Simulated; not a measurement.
# C₂H₆InN: one molecule under many settings

Aim: run C₂H₆InN under a spread of inputs, and see what each costs and gives.

The runs use an electronic-structure code, Gaussian basis; the settings change from run to run.

### 1 The relaxed structure

The geometry comes from an earlier relaxation with PBE0-D4 in a triple-zeta def2 set; it is a stationary point, not always the lowest conformer. In takes a core potential in def2 sets; no spin-orbit term is included.

SMILES `C[C](=N)[InH2]`, 10 atoms, charge 0, spin multiplicity 1.

Atoms are counted from 1 here; the program's logs count them from 0.

Bond lengths: C1–C2 1.486 Å, C1–H5 1.094 Å, C1–H6 1.094 Å, C1–H7 1.097 Å, C2–N3 1.273 Å, C2–In4 2.161 Å, N3–H8 1.028 Å, In4–H9 1.719 Å, In4–H10 1.719 Å. Angles: C2–C1–H5 110.1°, C2–C1–H6 110.1°, C2–C1–H7 111.7°, H5–C1–H6 106.6°, H5–C1–H7 109.1°, H6–C1–H7 109.1°, C1–C2–N3 125.9°, C1–C2–In4 141.8°, N3–C2–In4 92.2°, C2–N3–H8 115.1°, C2–In4–H9 117.0°, C2–In4–H10 117.1°, H9–In4–H10 125.2°.

Geometry (Å):

```xyz
10

C     1.2833   -0.8419   -0.0155
C    -0.0479   -0.1820    0.0273
N    -1.1652   -0.7657    0.2067
In   -0.9891    1.7567   -0.1277
H     1.9342   -0.4254    0.7586
H     1.7705   -0.6433   -0.9745
H     1.2034   -1.9265    0.1284
H    -1.1103   -1.7851    0.3300
H    -1.2956    2.5967    1.3409
H    -1.5833    2.2166   -1.6742
```

### 2 wB97X-V/def2-TZVP

Options: density fitting with def2-universal-jkfit.

in.yaml reads:

```yaml
crystal:
  periodic: [false, false, false]
  atoms:
    - {symbol: C, position_ang: [1.283319, -0.841904, -0.015540]}
    - {symbol: C, position_ang: [-0.047898, -0.182048, 0.027276]}
    - {symbol: N, position_ang: [-1.165183, -0.765709, 0.206668]}
    - {symbol: In, position_ang: [-0.989098, 1.756716, -0.127677]}
    - {symbol: H, position_ang: [1.934200, -0.425390, 0.758585]}
    - {symbol: H, position_ang: [1.770487, -0.643302, -0.974506]}
    - {symbol: H, position_ang: [1.203351, -1.926476, 0.128415]}
    - {symbol: H, position_ang: [-1.110280, -1.785108, 0.330020]}
    - {symbol: H, position_ang: [-1.295583, 2.596655, 1.340932]}
    - {symbol: H, position_ang: [-1.583324, 2.216557, -1.674164]}
basis:
  gaussian: {orbitals: def2-TZVP, fitting: {mean_field: def2-universal-jkfit}}
hamiltonian: {xc: {name: wB97X-V}}
```

The run is started by

```
> dft run in.yaml --threads 4 --pin off --events-out ev --progress --plain --max-ram 10444MiB
```

Log:

```text
Functional definition: wB97X-V
  name "wB97X-V"
  cite "Mardirossian & Head-Gordon, Phys. Chem. Chem. Phys. 16, 9904 (2014) doi:10.1039/C3CP54374A"
  cite "Becke, J. Chem. Phys. 107, 8554 (1997) doi:10.1063/1.475007"
  cite "Vydrov & Van Voorhis, J. Chem. Phys. 133, 244103 (2010) doi:10.1063/1.3521275"
  parameter omega = 0.3/bohr
  parameter cx = 0.167
  parameter cx1 = 0.603
  parameter cx2 = 1.194
  parameter css0 = 0.556
  parameter css1 = -0.257
  parameter cos0 = 1.219
  parameter cos1 = -1.850
  parameter b = 6.0
  parameter c = 0.01
  exchange = spin_sum(e_x_unif_sr(omega)*poly(b97_u_x, 1 - cx, cx1, cx2)) + cx*exact_x_sr(omega) + exact_x_lr(omega)
  correlation = spin_sum(e_c_pw_same_spin*poly(b97_u_same, css0, css1))
      + integral(e_c_pw_opposite_spin*poly(b97_u_opposite, cos0, cos1)) + vv10(b, c)
553 factors; integrals over basis functions are off by at most 6.6e-1 eV
553 factors; integrals over basis functions are off by at most 6.5e-6 eV
mean field evaluation 1: about -8828.7385 eV, gradient 4.8e1 eV
mean field evaluation 2: about -8829.7337 eV, gradient 4.5e1 eV
mean field evaluation 4: about -8833.9153 eV, gradient 3.0e0 eV
mean field evaluation 8: about -8833.9447 eV, gradient 5.1e-2 eV
mean field evaluation 16: about -8833.9447 eV, gradient 5.7e-5 eV
mean field -8833.94469525 eV, -324.6414796876 hartree, gradient 5.7e-5 eV, S^2 0.000000; 0 other end points of the search recorded, 0 dependent functions left out
reference -8833.94469234 eV, -324.6414795805 hartree; 23, 23 occupied and 156, 156 virtual orbitals, 553 factors
Total energy: -8833.94469234 eV, -324.6414795805 hartree
```

Wall time 7.5 s (4 threads of Arm Neoverse N1, shared host); peak memory 0.47 GiB.

### 3 B3LYP/def2-mTZVPP

Options: coordinates scaled by 1.12, density fitting with def2-universal-jkfit.

in.yaml reads:

```yaml
crystal:
  periodic: [false, false, false]
  atoms:
    - {symbol: C, position_ang: [1.437317, -0.942933, -0.017404]}
    - {symbol: C, position_ang: [-0.053646, -0.203894, 0.030549]}
    - {symbol: N, position_ang: [-1.305005, -0.857594, 0.231468]}
    - {symbol: In, position_ang: [-1.107790, 1.967521, -0.142998]}
    - {symbol: H, position_ang: [2.166304, -0.476437, 0.849615]}
    - {symbol: H, position_ang: [1.982945, -0.720498, -1.091446]}
    - {symbol: H, position_ang: [1.347753, -2.157653, 0.143825]}
    - {symbol: H, position_ang: [-1.243513, -1.999320, 0.369623]}
    - {symbol: H, position_ang: [-1.451053, 2.908253, 1.501844]}
    - {symbol: H, position_ang: [-1.773323, 2.482544, -1.875063]}
basis:
  gaussian: {orbitals: def2-mTZVPP, fitting: {mean_field: def2-universal-jkfit}}
hamiltonian: {xc: {name: B3LYP}}
output: {forces: true}
```

The command is unchanged.

Log (excerpt; [...] marks lines left out):

```text
Functional definition: B3LYP
  name "B3LYP"
  cite "Stephens, Devlin, Chabalowski & Frisch, J. Phys. Chem. 98, 11623 (1994) doi:10.1021/j100096a001"
  cite "Becke, Phys. Rev. A 38, 3098 (1988) doi:10.1103/PhysRevA.38.3098"
  cite "Lee, Yang & Parr, Phys. Rev. B 37, 785 (1988) doi:10.1103/PhysRevB.37.785"
  cite "Vosko, Wilk & Nusair, Can. J. Phys. 58, 1200 (1980) doi:10.1139/p80-159"
[...]
553 factors; integrals over basis functions are off by at most 4.6e-1 eV
[...]
mean field -8834.97961707 eV, -324.6795123631 hartree, gradient 4.1e-5 eV, S^2 0.000000; 0 other end points of the search recorded, 0 dependent functions left out
[...]
reference -8834.97994243 eV, -324.6795243197 hartree; 23, 23 occupied and 105, 105 virtual orbitals, 553 factors
Total energy: -8834.97994243 eV, -324.6795243197 hartree
Atom 0 at     1.437317    -0.942933    -0.017404 Å, force     0.300588    -0.020580    -0.025589 eV/Å
Atom 1 at    -0.053646    -0.203894     0.030549 Å, force    -3.584748    -2.983265     0.715776 eV/Å
Atom 2 at    -1.305005    -0.857594     0.231468 Å, force     5.517367    -0.066932    -0.513955 eV/Å
Atom 3 at    -1.107790     1.967521    -0.142998 Å, force    -0.082298    -0.410280     0.060095 eV/Å
Atom 4 at     2.166304    -0.476437     0.849615 Å, force    -1.928517    -1.154252    -2.149473 eV/Å
Atom 5 at     1.982945    -0.720498    -1.091446 Å, force    -1.471918    -0.546578     2.684544 eV/Å
Atom 6 at     1.347753    -2.157653     0.143825 Å, force     0.131821     3.103925    -0.402869 eV/Å
Atom 7 at    -1.243513    -1.999320     0.369623 Å, force     0.241180     3.276127    -0.435941 eV/Å
Atom 8 at    -1.451053     2.908253     1.501844 Å, force     0.304046    -0.776119    -1.371511 eV/Å
Atom 9 at    -1.773323     2.482544    -1.875063 Å, force     0.572479    -0.422045     1.438923 eV/Å
Dipole moment:     0.426939    -0.023520    -0.037545 e Å
```

Wall time 1.8 s (4 threads of Arm Neoverse N1, shared host); peak memory 0.41 GiB.

Largest force 5.542 eV/Å, dipole 2.06 D.

### 4 r2SCAN50/STO-3G

Set apart from the defaults: charge +1, multiplicity 2, a grid of angular degree 47, relativity set to none, the search for lower states set to off.

in.yaml reads:

```yaml
crystal:
  periodic: [false, false, false]
  atoms:
    - {symbol: C, position_ang: [1.283319, -0.841904, -0.015540]}
    - {symbol: C, position_ang: [-0.047898, -0.182048, 0.027276]}
    - {symbol: N, position_ang: [-1.165183, -0.765709, 0.206668]}
    - {symbol: In, position_ang: [-0.989098, 1.756716, -0.127677]}
    - {symbol: H, position_ang: [1.934200, -0.425390, 0.758585]}
    - {symbol: H, position_ang: [1.770487, -0.643302, -0.974506]}
    - {symbol: H, position_ang: [1.203351, -1.926476, 0.128415]}
    - {symbol: H, position_ang: [-1.110280, -1.785108, 0.330020]}
    - {symbol: H, position_ang: [-1.295583, 2.596655, 1.340932]}
    - {symbol: H, position_ang: [-1.583324, 2.216557, -1.674164]}
basis:
  gaussian: {orbitals: STO-3G, final_grid: {core_spheres: 20, valence_spheres: 16, degree: 47}}
total_charge: 1
magnetization: {spin_polarized: true, initial_magnetization: 1}
hamiltonian: {xc: {name: r2SCAN50}, pseudopotentials: {relativity: none}}
scf: {lower_state_search: off}
output: {forces: true}
```

Same command.

Log (excerpt; [...] marks lines left out):

```text
Functional definition: r2SCAN50
  name "r2SCAN50"
  cite "Bursch, Neugebauer, Ehlert & Grimme, J. Chem. Phys. 156, 134105 (2022) doi:10.1063/5.0086040"
  cite "Furness, Kaplan, Ning, Perdew & Sun, J. Phys. Chem. Lett. 11, 8208 (2020) doi:10.1021/acs.jpclett.0c02405"
  cite "Furness, Kaplan, Ning, Perdew & Sun, J. Phys. Chem. Lett. 11, 9248 (2020) doi:10.1021/acs.jpclett.0c03077"
  parent r2scan
[...]
654 factors; integrals over basis functions are off by at most 9.5e-5 eV
[...]
mean field -158310.05805681 eV, -5817.7873271765 hartree, gradient 4.7e-6 eV, S^2 0.758779; 0 other end points of the search recorded, 0 dependent functions left out
[...]
reference -158310.05806115 eV, -5817.7873273358 hartree; 37, 36 occupied and 11, 12 virtual orbitals, 654 factors
Total energy: -158310.05806115 eV, -5817.7873273358 hartree
[...]
Atom 1 at    -0.047898    -0.182048     0.027276 Å, force    -3.365657    -0.416318     0.371407 eV/Å
Atom 2 at    -1.165183    -0.765709     0.206668 Å, force     2.861728     2.251392    -0.554339 eV/Å
Atom 3 at    -0.989098     1.756716    -0.127677 Å, force    -1.606466     1.530343    -0.040213 eV/Å
Atom 4 at     1.934200    -0.425390     0.758585 Å, force    -0.044559     0.003438     0.057277 eV/Å
Atom 5 at     1.770487    -0.643302    -0.974506 Å, force    -0.054431    -0.009907    -0.047101 eV/Å
Atom 6 at     1.203351    -1.926476     0.128415 Å, force    -0.235479     0.246673    -0.008913 eV/Å
Atom 7 at    -1.110280    -1.785108     0.330020 Å, force    -1.251393    -1.542699     0.312480 eV/Å
Atom 8 at    -1.295583     2.596655     1.340932 Å, force     0.728819    -1.209280    -1.373030 eV/Å
Atom 9 at    -1.583324     2.216557    -1.674164 Å, force     0.999579    -0.850889     1.468006 eV/Å
Dipole moment:     0.520164    -0.868622     0.060155 e Å
Checks for a lower state left out: stability, starts, cluster_reference, orbital_swaps, neighbouring_geometries, increment
```

Wall time 4.2 s (4 threads of Arm Neoverse N1, shared host); peak memory 0.41 GiB.

Largest force 3.683 eV/Å, ⟨S²⟩ 0.759.

### 5 wB97/STO-3G

This run has multiplicity 3, coordinates scaled by 0.92, finite nuclei, high accuracy.

in.yaml reads:

```yaml
crystal:
  periodic: [false, false, false]
  atoms:
    - {symbol: C, position_ang: [1.180653, -0.774552, -0.014296]}
    - {symbol: C, position_ang: [-0.044067, -0.167485, 0.025094]}
    - {symbol: N, position_ang: [-1.071968, -0.704452, 0.190134]}
    - {symbol: In, position_ang: [-0.909971, 1.616178, -0.117463]}
    - {symbol: H, position_ang: [1.779464, -0.391359, 0.697898]}
    - {symbol: H, position_ang: [1.628848, -0.591838, -0.896545]}
    - {symbol: H, position_ang: [1.107083, -1.772358, 0.118142]}
    - {symbol: H, position_ang: [-1.021457, -1.642299, 0.303619]}
    - {symbol: H, position_ang: [-1.191936, 2.388922, 1.233657]}
    - {symbol: H, position_ang: [-1.456658, 2.039232, -1.540231]}
basis:
  gaussian: {orbitals: STO-3G, nuclear_model: gaussian}
magnetization: {spin_polarized: true, initial_magnetization: 2}
hamiltonian: {xc: {name: wB97}}
accuracy: high
output: {forces: true}
```

Launched as before.

Log (excerpt; [...] marks lines left out):

```text
Functional definition: wB97
  name "wB97"
  cite "Chai & Head-Gordon, J. Chem. Phys. 128, 084106 (2008) doi:10.1063/1.2834918"
  cite "Becke, J. Chem. Phys. 107, 8554 (1997) doi:10.1063/1.475007"
[...]
  # The coefficients of nought are those of the uniform gas.
[...]
      + integral(e_c_pw_opposite_spin*poly(b97_u_opposite, 1, cos1, cos2, cos3, cos4))
993 factors; integrals over basis functions are off by at most 4.0e-9 eV
307 factors; integrals over basis functions are off by at most 1.1e-9 eV
[...]
mean field -158309.93155126 eV, -5817.7826781830 hartree, gradient 4.6e-8 eV, S^2 2.011696; 2 other end points of the search recorded, 0 dependent functions left out
[...]
reference -158309.93155058 eV, -5817.7826781582 hartree; 38, 36 occupied and 10, 12 virtual orbitals, 993 factors
Total energy: -158309.93155058 eV, -5817.7826781582 hartree
Atom 0 at     1.180653    -0.774552    -0.014296 Å, force     2.138232     0.611598    -0.280001 eV/Å
Atom 1 at    -0.044067    -0.167485     0.025094 Å, force     9.964269    12.442816    -2.508348 eV/Å
Atom 2 at    -1.071968    -0.704452     0.190134 Å, force   -16.306619    -2.840157     1.903523 eV/Å
Atom 3 at    -0.909971     1.616178    -0.117463 Å, force    -0.828222    -1.042682     0.208936 eV/Å
Atom 4 at     1.779464    -0.391359     0.697898 Å, force     3.648712     1.385834     3.556830 eV/Å
Atom 5 at     1.628848    -0.591838    -0.896545 Å, force     2.897091     0.385309    -4.397556 eV/Å
Atom 6 at     1.107083    -1.772358     0.118142 Å, force    -0.336424    -4.577564     0.607146 eV/Å
Atom 7 at    -1.021457    -1.642299     0.303619 Å, force    -1.844201    -6.072527     0.936410 eV/Å
Atom 8 at    -1.191936     2.388922     1.233657 Å, force     0.308712    -0.179844    -0.287361 eV/Å
Atom 9 at    -1.456658     2.039232    -1.540231 Å, force     0.358450    -0.112783     0.260419 eV/Å
Dipole moment:     0.116385     0.060055    -0.018775 e Å
```

Wall time 31 s (4 threads of Arm Neoverse N1, shared host); peak memory 0.72 GiB.

Largest force 16.661 eV/Å, dipole 0.64 D, ⟨S²⟩ 2.012.

(Part 1 of 2 ends here.)
